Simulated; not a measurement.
# TiTeSe: relaxation and properties, part 3 of 3

Aim: for TiTeSe, find the equilibrium cell and repeat the electronic structure at other levels of theory.

unnamed code; DFT PBE+D3(BJ), scalar-relativistic, plane waves, PAW. Steps at another level of theory say so in their titles or inputs.

## (5) Relaxation repeated

input.yaml

```yaml
crystal:
  lattice:
    - [3.577986943, 0.0, 0.0]
    - [-1.7889934715, 3.0986275871, 0.0]
    - [0.0, 0.0, 6.2255032095]
  atoms:
    - { symbol: Ti, position: [0.0, 0.0, 0.9786886848] }
    - { symbol: Te, position: [0.6666666667, 0.3333333333, 0.275480717] }
    - { symbol: Se, position: [0.3333333333, 0.6666666667, 0.7458316082] }
basis:
  ecutwfc: 420
kpoints:
  mp_grid: { grid: [15, 15, 8] }
hamiltonian:
  xc: pbe
  dispersion: d3bj
scf:
  occupations: { method: gaussian, width: 0.1 }
output:
  forces: true
  stress: true
  eigenvalues: true
relax:
  adjacent_minimum: "off"
  f_tol: 0.005
  max_steps: 80
  cell: { stress_tol: 0.05 }
```

On the command line:

```console
> dft run input.yaml --threads 2 --pin off --max-ram 5120MiB --backend cpu --events-out ev --progress --plain --runs-dir out
```

The program printed (excerpt; [...] marks lines left out):

```text
Warning: RAYON_NUM_THREADS=2 ignored (pool sized by the plan → 2); use --threads N
[...]
Pseudopotentials: kind: paw
Pseudopotential: Ti, paw, valence charge 12, recommended cutoff 420 eV (normal), Ti.paw
Pseudopotential: Te, paw, valence charge 16, recommended cutoff 420 eV (normal), Te.paw
Pseudopotential: Se, paw, valence charge 16, recommended cutoff 420 eV (normal), Se.paw
Functional definition: PBE
[...]
Crystal: 3 atoms, lattice volume = 69.021 Å³
[...]
  F+E_penalty+E_count = -14952.85380161 eV   max|allowed force component| = 1.719e-4 eV/Å   (the final SCF, on the basis selected at the relaxed cell)
  cell:  # Å, volume = 69.0212 Å³
    - [3.5779869430305857, 0.0, 0.0]
    - [-1.7889934715152929, 3.0986275870735125, 0.0]
    - [0.0, 0.0, 6.2255032095]
  atoms:
    - { symbol: Ti, position: [0.0, 0.0, 0.9786886848000002] }
    - { symbol: Te, position: [0.6666666666666666, 0.33333333333333337, 0.27548071700000004] }
    - { symbol: Se, position: [0.33333333333333337, 0.6666666666666667, 0.7458316082000003] }
```

Wall time 40 s (2 threads of Intel Xeon Platinum 8259CL at 2.50GHz (Skylake/Cascade Lake), shared host); peak memory 0.65 GiB.

Step by step:

| step | E - E(step 1) (eV/cell) | largest force component (eV/Å) | pressure (GPa) | volume (Å³) |
| --- | --- | --- | --- | --- |
| 1 | 0.0000 | 0.0002 | 0.01 | 69.02 |
| 2 | 0.0000 | 0.0002 | 0.01 | 69.02 |

Step 1 is the start. Step 2 repeats the geometry before it on a plane-wave basis chosen anew for that cell, so its energy need not be comparable with the rows above.

|  | before | after | change |
| --- | --- | --- | --- |
| a (Å) | 3.578 | 3.578 | 0.0 % |
| b (Å) | 3.578 | 3.578 | 0.0 % |
| c (Å) | 6.226 | 6.226 | 0.0 % |
| volume (Å³/atom) | 23.01 | 23.01 | 0.0 % |
| shortest distance (Å) | 2.524 | 2.524 | 0.0 % |
| space group (0.01 Å) | P3m1 | P3m1 | same |

Forces and stress were held to the start's 6 operations: a distortion of lower symmetry was not tested.

## (6) A run with other settings

input.yaml: that of step 5 with these lines changed.

```diff
@@ -18,10 +18,7 @@
   occupations: { method: gaussian, width: 0.1 }
+  convergence: { dr2_threshold: -1.0e-06 }
+  max_iter: 50
 output:
   forces: true
+  eigenvalues: true
   stress: true
-  eigenvalues: true
-relax:
-  adjacent_minimum: "off"
-  f_tol: 0.005
-  max_steps: 80
-  cell: { stress_tol: 0.05 }
```

On the command line:

```console
> dft run input.yaml --threads 2 --pin off --max-ram 5120MiB --backend cpu --events-out ev --progress --plain --runs-dir out
```

The program printed:

```text
Error: invalid value for `scf.convergence.dr2_threshold`: must be finite and > 0; got -0.000001 eV
```

Run time: 0.02 s. Hardware: 2 threads of Intel Xeon Platinum 8259CL at 2.50GHz (Skylake/Cascade Lake), shared host; peak memory 0.05 GiB.

## (7) Why it ended so

Nothing was computed: the input was turned down at the start. It says: «invalid value for `scf.convergence.dr2_threshold`: must be finite and > 0; got -0.000001 eV»

The suspect setting: scf.convergence.dr2_threshold is -1.0e-06. The program checks this value's range before starting, and it fails the check.

The cure: delete scf.convergence.dr2_threshold (the default then holds).

## (8) Level of theory: HSE06

input.yaml

```yaml
crystal:
  lattice:
    - [3.577986943, 0.0, 0.0]
    - [-1.7889934715, 3.0986275871, 0.0]
    - [0.0, 0.0, 6.2255032095]
  atoms:
    - { symbol: Ti, position: [0.0, 0.0, 0.9786886848], spin: 1.0 }
    - { symbol: Te, position: [0.6666666667, 0.3333333333, 0.275480717] }
    - { symbol: Se, position: [0.3333333333, 0.6666666667, 0.7458316082] }
basis:
  ecutwfc: 420
kpoints:
  mp_grid: { grid: [9, 9, 4] }
  band_path:
    path:
      - [[0.0, 0.0, 0.0], [0.5, 0.0, 0.0], [0.33333333, 0.33333333, 0.0], [0.0, 0.0, 0.0], [0.0, 0.0, 0.5], [0.5, 0.0, 0.5], [0.33333333, 0.33333333, 0.5], [0.0, 0.0, 0.5]]
      - [[0.5, 0.0, 0.5], [0.5, 0.0, 0.0]]
      - [[0.33333333, 0.33333333, 0.5], [0.33333333, 0.33333333, 0.0]]
    npoints: 4
hamiltonian:
  xc: hse06
scf:
  occupations: { method: gaussian, width: 0.1 }
output:
  forces: true
  stress: true
  eigenvalues: true
  populations: true
  dos: { projected: true, de: 0.02 }
  bader: false
  write_density: true
  write_potential: true
  elf: true
  volumetric_format: npy
magnetization:
  spin_polarized: true
```

On the command line:

```console
> dft run input.yaml --threads 2 --pin off --max-ram 5120MiB --backend cpu --events-out ev --progress --plain --runs-dir out
```

The program printed:

```text
Warning: output.stress: scf.convergence.dr2_threshold = 1e-7 eV (the SCF's general default) is looser than the 3e-10 eV advised for a printed stress (1e-10 eV for each atom of the cell: 3). What an SCF threshold leaves in a stress goes as its square root, and in the free energy as the threshold itself, and one threshold admits the most on a small cell: of the crystals measured, under no hybrid functional and no lock of the moments, on runs that ended without the residual-converged pass, on stresses that held no estimate of that error, the worst erred by over 100 MPa in a component at 1e-7 eV an atom and by under 5 at 1e-10. Set scf.convergence.dr2_threshold to 3e-10 eV or tighter. The threshold is an SCF's pass mark: one that does not reach it within its budget of iterations ends unconverged, or closes short of it on a stop that the run arms, and scf.convergence.dr2_threshold's page says what that costs each kind of run
Warning: output.stress: scf.exx.energy_threshold = 1e-6 eV is looser than the 3e-8 eV advised for a stress under a hybrid functional (1e-8 eV for each atom of the cell: 3). Every SCF of the exchange loop can meet its threshold on dr2 while the loop round them stops early: no threshold on dr2 bounds what that leaves in the stress. Set scf.exx.energy_threshold to 3e-8 eV or tighter. The threshold is the loop's pass mark: a loop that does not reach it within its budget of cycles ends unconverged, and scf.exx.energy_threshold's page has the law
Warning: RAYON_NUM_THREADS=2 ignored (pool sized by the plan → 2); use --threads N
Engine: dft, x86_64-unknown-linux-gnu
Pseudopotentials: kind: paw
Pseudopotential: Ti, paw, valence charge 12, recommended cutoff 420 eV (normal), Ti.paw
Pseudopotential: Te, paw, valence charge 16, recommended cutoff 420 eV (normal), Te.paw
Pseudopotential: Se, paw, valence charge 16, recommended cutoff 420 eV (normal), Se.paw
Functional definition: HSE06
  parameter a = 0.25
  parameter omega = 0.11/bohr
  exchange = pbe_x - a*pbe_x_sr(omega) + a*exact_x_sr(omega)
  correlation = pbe_c
Crystal: 3 atoms, lattice volume = 69.021 Å³
Basis set: ecut = 420 eV, 1299 PW (Γ), exchange–correlation on 48×48×90 points (8 copies of the dense FFT grid, shifted against one another)
Bands: 27, of which v1, the nominal top of the filled ones, is band 22 counted from 1 (21 counted from 0)
Symmetry: 6 space group operations
Space group: P3m1 (ITA 156), of the structure as read, at distance tolerance 4.1e-5 Å
Magnetic group: BNS 156.49 (UNI 1279), of the structure as read, at distance tolerance 4.1e-5 Å
k-points: 43 of 324 (time reversal used)
Non-local potential: Ti, projectors of the file, l = 0: 3, l = 1: 2, l = 2: 3, l = 3: 1
Non-local potential: Te, projectors of the file, l = 0: 2, l = 1: 2, l = 2: 2, l = 3: 2
Non-local potential: Se, projectors of the file, l = 0: 2, l = 1: 2, l = 2: 3, l = 3: 1
PAW form: soft (Blöchl's): semilocal exchange-correlation on the pseudo side does not see the compensation charge
PAW frozen core: Ti, regenerated for the run's functional, and the local potential with it (the file was generated under x = pbe(κ = 0.804, μ = 0.2195149727645171), c = pbe(β = 0.06672455060314922))
PAW frozen core: Te, regenerated for the run's functional, and the local potential with it (the file was generated under x = pbe(κ = 0.804, μ = 0.2195149727645171), c = pbe(β = 0.06672455060314922))
PAW frozen core: Se, regenerated for the run's functional, and the local potential with it (the file was generated under x = pbe(κ = 0.804, μ = 0.2195149727645171), c = pbe(β = 0.06672455060314922))
PAW one-centre angular grid: Ti, 590 points (default); XC on 64 Gauss nodes
PAW one-centre angular grid: Te, 590 points (default); XC on 64 Gauss nodes
PAW one-centre angular grid: Se, 590 points (default); XC on 64 Gauss nodes
Initial density: superposition of atomic densities (chi_scale 0.1, normalization cell, long waves kept (reshape's long-wave potential 0.12 eV rms))
Starting moments: Σ|m| = 1 μB on 1 of 3 sites
Initial wavefunctions: pseudopotential atomic-orbital guess
Functional: x = pbe(κ = 0.804, μ = 0.2195149727645171), c = pbe(β = 0.06672455060314922), warm-up for x = pbe(κ = 0.804, μ = 0.2195149727645171) + 0.25 (exact − pbe) at short range (hse, ω = 0.20786987370883472 Å⁻¹), c = pbe(β = 0.06672455060314922); HSE06 as pw.x's `hse` composes it (authors' and Libxc's form: `xc: wpbeh`)
SCF iter   1: F=—  HF=-14955.951393 eV  |F-HF|=—  |Δ(HF+E_count)|=         —  Δρ=9.65e-2 (↑7.84e-2 ↓9.65e-2)  dr2=5.69e1  dr2_m=1.04e-1  M=0.372 μB ∫|m|=0.898 μB  β_m=0.30  ethr=1.00e-1  ⟨swp⟩=3.4  Hψ=5711  notcnv=0
preconditioner: auto → Kerker (q_TF=auto, 2.531 Å⁻¹)  [metal: Δε(μ)=0.011 eV  Ē_g=6.105 eV  σ=0.100 eV  W_gap=0.06  n_scr=22 (ndim 8)  ℏωp=17.9 eV  f_vac=0.002  D(μ)=3.04/eV (n_scr^D=22)]
spin=Collinear: Kerker preconditioning applied to the charge; magnetization (m = ρ↑ − ρ↓) channel mixes plain (no charge-response kernel on spin).
SCF iter   2: F=—  HF=-14952.546991 eV  |F-HF|=—  |Δ(HF+E_count)|=    3.40e0  Δρ=4.86e-2 (↑4.86e-2 ↓2.08e-2)  dr2=4.61e0  dr2_m=3.20e-1  M=0.103 μB ∫|m|=0.388 μB  β_m=0.30  ethr=1.00e-1  ⟨swp⟩=3.0  Hψ=4997  notcnv=0
SCF iter   3: F=—  HF=-14952.084106 eV  |F-HF|=—  |Δ(HF+E_count)|=   4.63e-1  Δρ=2.90e-2 (↑2.90e-2 ↓1.76e-2)  dr2=3.12e0  dr2_m=1.46e-1  M=0.144 μB ∫|m|=0.393 μB  β_m=0.30  ethr=1.05e-2  ⟨swp⟩=3.0  Hψ=5018  notcnv=0  defer=1
SCF iter   4: F=—  HF=-14951.634690 eV  |F-HF|=—  |Δ(HF+E_count)|=   4.49e-1  Δρ=2.94e-2 (↑1.57e-2 ↓2.94e-2)  dr2=2.25e0  dr2_m=3.58e-2  M=0.226 μB ∫|m|=0.471 μB  β_m=0.30  ethr=7.09e-3  ⟨swp⟩=4.0  Hψ=6428  notcnv=0
SCF iter   5: F=—  HF=-14951.431404 eV  |F-HF|=—  |Δ(HF+E_count)|=   2.03e-1  Δρ=1.56e-2 (↑1.56e-2 ↓6.84e-3)  dr2=2.69e-1  dr2_m=5.30e-2  M=0.150 μB ∫|m|=0.323 μB  β_m=0.30  ethr=5.12e-3  ⟨swp⟩=4.1  Hψ=5390  notcnv=0  defer=21
SCF iter   6: F=—  HF=-14951.419568 eV  |F-HF|=—  |Δ(HF+E_count)|=   1.18e-2  Δρ=1.39e-2 (↑1.39e-2 ↓3.49e-3)  dr2=2.31e-1  dr2_m=3.35e-2  M=0.134 μB ∫|m|=0.282 μB  β_m=0.30  ethr=6.12e-4  ⟨swp⟩=3.2  Hψ=5021  notcnv=0  defer=6
Mixer restart at iter 6: flushing history
spin-set hold released at iteration 6 (site moments contracting): the magnetisation degrees of freedom join the quasi-Newton model from the next iteration; the mixer history was flushed
iter 7 solved again at ethr=5.19e-5 eV; its pass at ethr=5.26e-4 eV (dr2=2.28e-2 eV) is discarded
SCF iter   7: F=—  HF=-14951.396564 eV  |F-HF|=—  |Δ(HF+E_count)|=   2.30e-2  Δρ=6.23e-3 (↑6.23e-3 ↓5.11e-3)  dr2=2.22e-2  dr2_m=1.79e-2  M=0.129 μB ∫|m|=0.268 μB  β_m=0.39  ethr=5.19e-5  ⟨swp⟩=2.4  Hψ=9434  notcnv=0
SCF iter   8: F=—  HF=-14951.399421 eV  |F-HF|=—  |Δ(HF+E_count)|=   2.86e-3  Δρ=4.05e-3 (↑3.93e-3 ↓4.05e-3)  dr2=1.36e-2  dr2_m=8.76e-3  M=0.111 μB ∫|m|=0.226 μB  β_m=0.56  ethr=5.04e-5  ⟨swp⟩=2.1  Hψ=4239  notcnv=0
[... 7 lines left out ...]
SCF 1 converged in 15 iterations: F = -14951.405961 eV  dr2 = 1.82e-8
the exchange loop starts from a state that holds at most 0.1 of the starting moments in size: the semilocal warm-up ended with an absolute magnetisation of 6.0e-4 μB, where they sum to 1 μB in size (1 site). The loop is not seeded from them.
Initial density: handed on by an earlier stage of this run
Starting moments: Σ|m| = 1 μB on 1 of 3 sites; this step starts from the density that it was given
Initial wavefunctions: those handed on with the density
Functional: x = pbe(κ = 0.804, μ = 0.2195149727645171) + 0.25 (exact − pbe) at short range (hse, ω = 0.20786987370883472 Å⁻¹), c = pbe(β = 0.06672455060314922); HSE06 as pw.x's `hse` composes it (authors' and Libxc's form: `xc: wpbeh`)
Exchange kernel: α = 0.2500, screened, ω = 0.2079 Å⁻¹, Wigner–Seitz truncation, v(0) = 1046.9021 eV·Å³, q-mesh 9×9×4, nearest image of the exchange supercell L = 24.90 Å, pair-density grid 18×18×30, without the augmentation charges, whose exchange is taken in its separable form by FFT convolution over the k-point mesh (sized by the pseudopotential files, 24×24×45 at the most), smooth part of the exact exchange by density-matrix convolution
Frozen-core exchange: fock
[... 2 lines left out ...]
preconditioner: auto → Kerker (q_TF=auto, 2.531 Å⁻¹)  [metal: Δε(μ)=0.087 eV  Ē_g=8.688 eV  σ=0.100 eV  W_gap=0.40  n_scr=22 (ndim 8)  ℏωp=17.9 eV  f_vac=0.013  D(μ)=0.57/eV (n_scr^D=2)]
spin=Collinear: Kerker preconditioning applied to the charge; magnetization (m = ρ↑ − ρ↓) channel mixes plain (no charge-response kernel on spin).
[... 6 lines left out ...]
SCF 2 stopped early in 7 iterations: F = -14956.911906 eV  dr2 = 7.35e-6
  Residual-converged pass: ⟨swp⟩=4.2  Hψ=7609  notcnv=0  max |occ|·‖R‖ = 6.5e-6 eV (tolerance 6.7e-6 eV)  dr2=7.57e-6  dr2_m=8.51e-11  dr2_onsite=1.88e-6  max |Δocc| = 3.3e-8
hybrid outer 1: dexx = +3.322e-2 eV, tail = 1.93e-4 eV
Exchange kernel: α = 0.2500, screened, ω = 0.2079 Å⁻¹, Wigner–Seitz truncation, v(0) = 1046.9021 eV·Å³, q-mesh 9×9×4, nearest image of the exchange supercell L = 24.90 Å, pair-density grid 18×18×30, without the augmentation charges, whose exchange is taken in its separable form by FFT convolution over the k-point mesh (sized by the pseudopotential files, 24×24×45 at the most), smooth part of the exact exchange by density-matrix convolution
Frozen-core exchange: fock
[... 1 line left out ...]
preconditioner: auto → Kerker (q_TF=auto, 2.531 Å⁻¹)  [metal: Δε(μ)=0.085 eV  Ē_g=8.204 eV  σ=0.100 eV  W_gap=0.43  n_scr=22 (ndim 8)  ℏωp=17.9 eV  f_vac=0.015  D(μ)=0.87/eV (n_scr^D=2)]
spin=Collinear: Kerker preconditioning applied to the charge; magnetization (m = ρ↑ − ρ↓) channel mixes plain (no charge-response kernel on spin).
[... 4 lines left out ...]
SCF iter   6: F=—  HF=-14956.911463 eV  |F-HF|=—  |Δ(HF+E_count)|=   1.10e-8  Δρ=2.31e-6 (↑2.31e-6 ↓2.08e-6)  dr2=3.94e-8  dr2_m=1.44e-11  M=0.000 μB ∫|m|=0.000 μB  β_m=0.85  ethr=1.63e-10  ⟨swp⟩=3.3  Hψ=5335  notcnv=0
SCF iter   7: F=—  HF=-14956.911463 eV  |F-HF|=—  |Δ(HF+E_count)|=  8.46e-10  Δρ=1.68e-6 (↑1.68e-6 ↓1.45e-6)  dr2=1.86e-8  dr2_m=1.16e-11  M=0.000 μB ∫|m|=0.000 μB  β_m=0.90  ethr=8.83e-11  ⟨swp⟩=2.3  Hψ=4330  notcnv=0  defer=4
SCF iter   8: F=-14956.911463 eV  HF=-14956.911463 eV  |F-HF|=3.31e-10  |Δ(HF+E_count)|=  1.02e-10  Δρ=4.23e-7 (↑4.23e-7 ↓3.37e-7)  dr2=8.79e-10  dr2_m=7.32e-12  M=0.000 μB ∫|m|=0.000 μB  ethr=4.19e-11  ⟨swp⟩=3.0  Hψ=4666  notcnv=0
SCF 3 converged in 8 iterations: F = -14956.911463 eV  dr2 = 8.79e-10
  Residual-converged pass: ⟨swp⟩=4.0  Hψ=6471  notcnv=0  max |occ|·‖R‖ = 2.7e-7 eV (tolerance 2.7e-7 eV)  dr2=8.29e-10  dr2_m=7.41e-12  dr2_onsite=7.24e-11  max |Δocc| = 7.1e-12
hybrid outer 2: dexx = +3.076e-6 eV, tail = 4.63e-8 eV, Δε = 4.08e-3 eV (about 9.28e-5 eV left of the loop's levels), ΔF = 2.49e-2 eV/Å (tail 2.61e-3)
Exchange kernel: α = 0.2500, screened, ω = 0.2079 Å⁻¹, Wigner–Seitz truncation, v(0) = 1046.9021 eV·Å³, q-mesh 9×9×4, nearest image of the exchange supercell L = 24.90 Å, pair-density grid 18×18×30, without the augmentation charges, whose exchange is taken in its separable form by FFT convolution over the k-point mesh (sized by the pseudopotential files, 24×24×45 at the most), smooth part of the exact exchange by density-matrix convolution
Frozen-core exchange: fock
SCF iter   1: F=—  HF=-14956.911462 eV  |F-HF|=—  |Δ(HF+E_count)|=         —  Δρ=1.99e-6 (↑1.99e-6 ↓1.73e-6)  dr2=2.00e-8  dr2_m=1.98e-11  M=0.000 μB ∫|m|=0.000 μB  β_m=0.30  ethr=5.26e-10  ⟨swp⟩=5.1  Hψ=5851  notcnv=0
preconditioner: auto → Kerker (q_TF=auto, 2.531 Å⁻¹)  [metal: Δε(μ)=0.085 eV  Ē_g=8.205 eV  σ=0.100 eV  W_gap=0.43  n_scr=22 (ndim 8)  ℏωp=17.9 eV  f_vac=0.014  D(μ)=0.87/eV (n_scr^D=2)]
spin=Collinear: Kerker preconditioning applied to the charge; magnetization (m = ρ↑ − ρ↓) channel mixes plain (no charge-response kernel on spin).
SCF iter   2: F=—  HF=-14956.911462 eV  |F-HF|=—  |Δ(HF+E_count)|=   1.49e-9  Δρ=1.69e-6 (↑1.69e-6 ↓1.47e-6)  dr2=1.27e-8  dr2_m=2.00e-11  M=0.000 μB ∫|m|=0.000 μB  β_m=0.50  ethr=4.33e-11  ⟨swp⟩=2.9  Hψ=4376  notcnv=0
SCF iter   3: F=—  HF=-14956.911462 eV  |F-HF|=—  |Δ(HF+E_count)|=  5.33e-10  Δρ=1.31e-6 (↑1.09e-6 ↓1.31e-6)  dr2=5.25e-9  dr2_m=1.28e-11  M=0.000 μB ∫|m|=0.000 μB  β_m=0.58  ethr=2.87e-11  ⟨swp⟩=3.1  Hψ=4631  notcnv=0  defer=2
SCF iter   4: F=—  HF=-14956.911462 eV  |F-HF|=—  |Δ(HF+E_count)|=  7.08e-10  Δρ=5.25e-7 (↑4.12e-7 ↓5.25e-7)  dr2=6.17e-10  dr2_m=9.23e-12  M=0.000 μB ∫|m|=0.000 μB  β_m=0.75  ethr=1.08e-11  ⟨swp⟩=2.5  Hψ=4276  notcnv=0
SCF iter   5: F=-14956.911462 eV  HF=-14956.911462 eV  |F-HF|=4.55e-11  |Δ(HF+E_count)|=  2.00e-11  Δρ=1.84e-7 (↑1.84e-7 ↓1.20e-7)  dr2=1.01e-10  dr2_m=5.36e-12  M=0.000 μB ∫|m|=0.000 μB  ethr=1.31e-12  ⟨swp⟩=3.2  Hψ=5057  notcnv=0
SCF 4 converged in 5 iterations: F = -14956.911462 eV  dr2 = 1.01e-10
  Residual-converged pass: ⟨swp⟩=3.0  Hψ=4994  notcnv=0  max |occ|·‖R‖ = 2.6e-7 eV (tolerance 2.7e-7 eV)  dr2=1.01e-10  dr2_m=5.35e-12  dr2_onsite=4.22e-12  max |Δocc| = 2.1e-13
hybrid outer 3: dexx = +3.466e-9 eV, tail = 2.50e-10 eV, magnetization decayed to 0.6870 of itself (not accepted), Δε = 1.46e-4 eV (about 1.25e-5 eV left of the loop's levels), ΔF = 4.87e-4 eV/Å (tail 9.73e-5)
Exchange kernel: α = 0.2500, screened, ω = 0.2079 Å⁻¹, Wigner–Seitz truncation, v(0) = 1046.9021 eV·Å³, q-mesh 9×9×4, nearest image of the exchange supercell L = 24.90 Å, pair-density grid 18×18×30, without the augmentation charges, whose exchange is taken in its separable form by FFT convolution over the k-point mesh (sized by the pseudopotential files, 24×24×45 at the most), smooth part of the exact exchange by density-matrix convolution
Frozen-core exchange: fock
SCF iter   1: F=—  HF=-14956.911462 eV  |F-HF|=—  |Δ(HF+E_count)|=         —  Δρ=1.95e-7 (↑1.95e-7 ↓1.44e-7)  dr2=7.08e-11  dr2_m=1.06e-11  M=0.000 μB ∫|m|=0.000 μB  β_m=0.30  ethr=3.74e-12  ⟨swp⟩=5.9  Hψ=5559  notcnv=0
preconditioner: auto → Kerker (q_TF=auto, 2.531 Å⁻¹)  [metal: Δε(μ)=0.086 eV  Ē_g=8.205 eV  σ=0.100 eV  W_gap=0.43  n_scr=22 (ndim 8)  ℏωp=17.9 eV  f_vac=0.014  D(μ)=0.87/eV (n_scr^D=2)]
spin=Collinear: Kerker preconditioning applied to the charge; magnetization (m = ρ↑ − ρ↓) channel mixes plain (no charge-response kernel on spin).
SCF iter   2: F=-14956.911462 eV  HF=-14956.911462 eV  |F-HF|=1.09e-11  |Δ(HF+E_count)|=  9.09e-12  Δρ=1.55e-7 (↑1.51e-7 ↓1.55e-7)  dr2=4.65e-11  dr2_m=9.84e-12  M=0.000 μB ∫|m|=0.000 μB  ethr=1.00e-12  ⟨swp⟩=2.0  Hψ=4216  notcnv=0
SCF 5 converged in 2 iterations: F = -14956.911462 eV  dr2 = 4.65e-11
  Residual-converged pass: ⟨swp⟩=2.3  Hψ=4273  notcnv=0  max |occ|·‖R‖ = 2.7e-7 eV (tolerance 2.7e-7 eV)  dr2=4.60e-11  dr2_m=9.90e-12  dr2_onsite=5.35e-12  max |Δocc| = 2.5e-13
hybrid outer 4: dexx = +6.120e-12 eV, tail = 1.23e-10 eV, Δε = 6.01e-6 eV (about 6.90e-6 eV left of the loop's levels), ΔF = 2.31e-5 eV/Å (tail 7.26e-5)
WARN: the starting moments were not kept: the SCF closed with an absolute magnetisation of 3.5e-5 μB, where they sum to 1 μB in size (1 site). That is at most 0.1 of that sum. Measured as dr2_m measures the in/out step, that magnetisation stands 2.7e-10 eV from none, at or under the dr2_threshold of 1.0e-7 eV: it is no larger than a step whose dr2_m would equal this threshold. The system may hold no moment; this SCF shows only that its start led to no more than that. This SCF took its magnetisation from the state that an earlier stage of the run handed on, and the starting moments (crystal.atoms[].spin, magnetization.per_species, magnetization.initial_magnetization, or on a non-collinear deck that types none of these the spinor_matrix: blocks that start its atoms; where the total moment is fixed, keep their sum and leave initial_magnetization as it is) reach it only through that state. Under a hybrid functional, moments that its semilocal warm-up loses can be held through it (magnetization.spin_locking: {lock_spins: true, release_at_the_exchange_loop: true}, refused in a deck that types no crystal.atoms[].spin or magnetization.per_species, and beside md: or magnetic_configurations:, beside output.atomic_orbital_hamiltonian at one k-point under exchange of full range, and beside output.current_voltage). To try another start, change the starting moments or, where the run itself opened from a saved state (the deck's checkpoint.read, a session's seed or a resume), run it without that state.
NSCF: frozen V_eff on 39 k-points
```

Wall time 22 min (2 threads of Intel Xeon Platinum 8259CL at 2.50GHz (Skylake/Cascade Lake), shared host).

The run hit its time limit, so its numbers aren't used.

## (9) Summary of results

This closing draws on all 3 parts. Changes of volume or cell count from the first structure of part 1.

| quantity | value |
| --- | --- |
| relaxed cell | a = 3.578 Å, b = 3.578 Å, c = 6.226 Å, α = 90.00°, β = 90.00°, γ = 120.00° |
| space group (0.01 Å) | P3m1 (No. 156) |
| volume | 23.01 Å³/atom |
| step 4, run with ecutwfc 18.4 Ry (against step 3) | +740.1 meV/atom; the pressure goes from 0.0 to 0.4 GPa; the largest force goes from 0.00 to 0.24 eV/Å |
| step 6, run with dr2_threshold -1.0e-06 (against step 5) | refused |

The cell shrank by 11.5 % in volume on relaxing. Spin-orbit coupling is left out for Te.
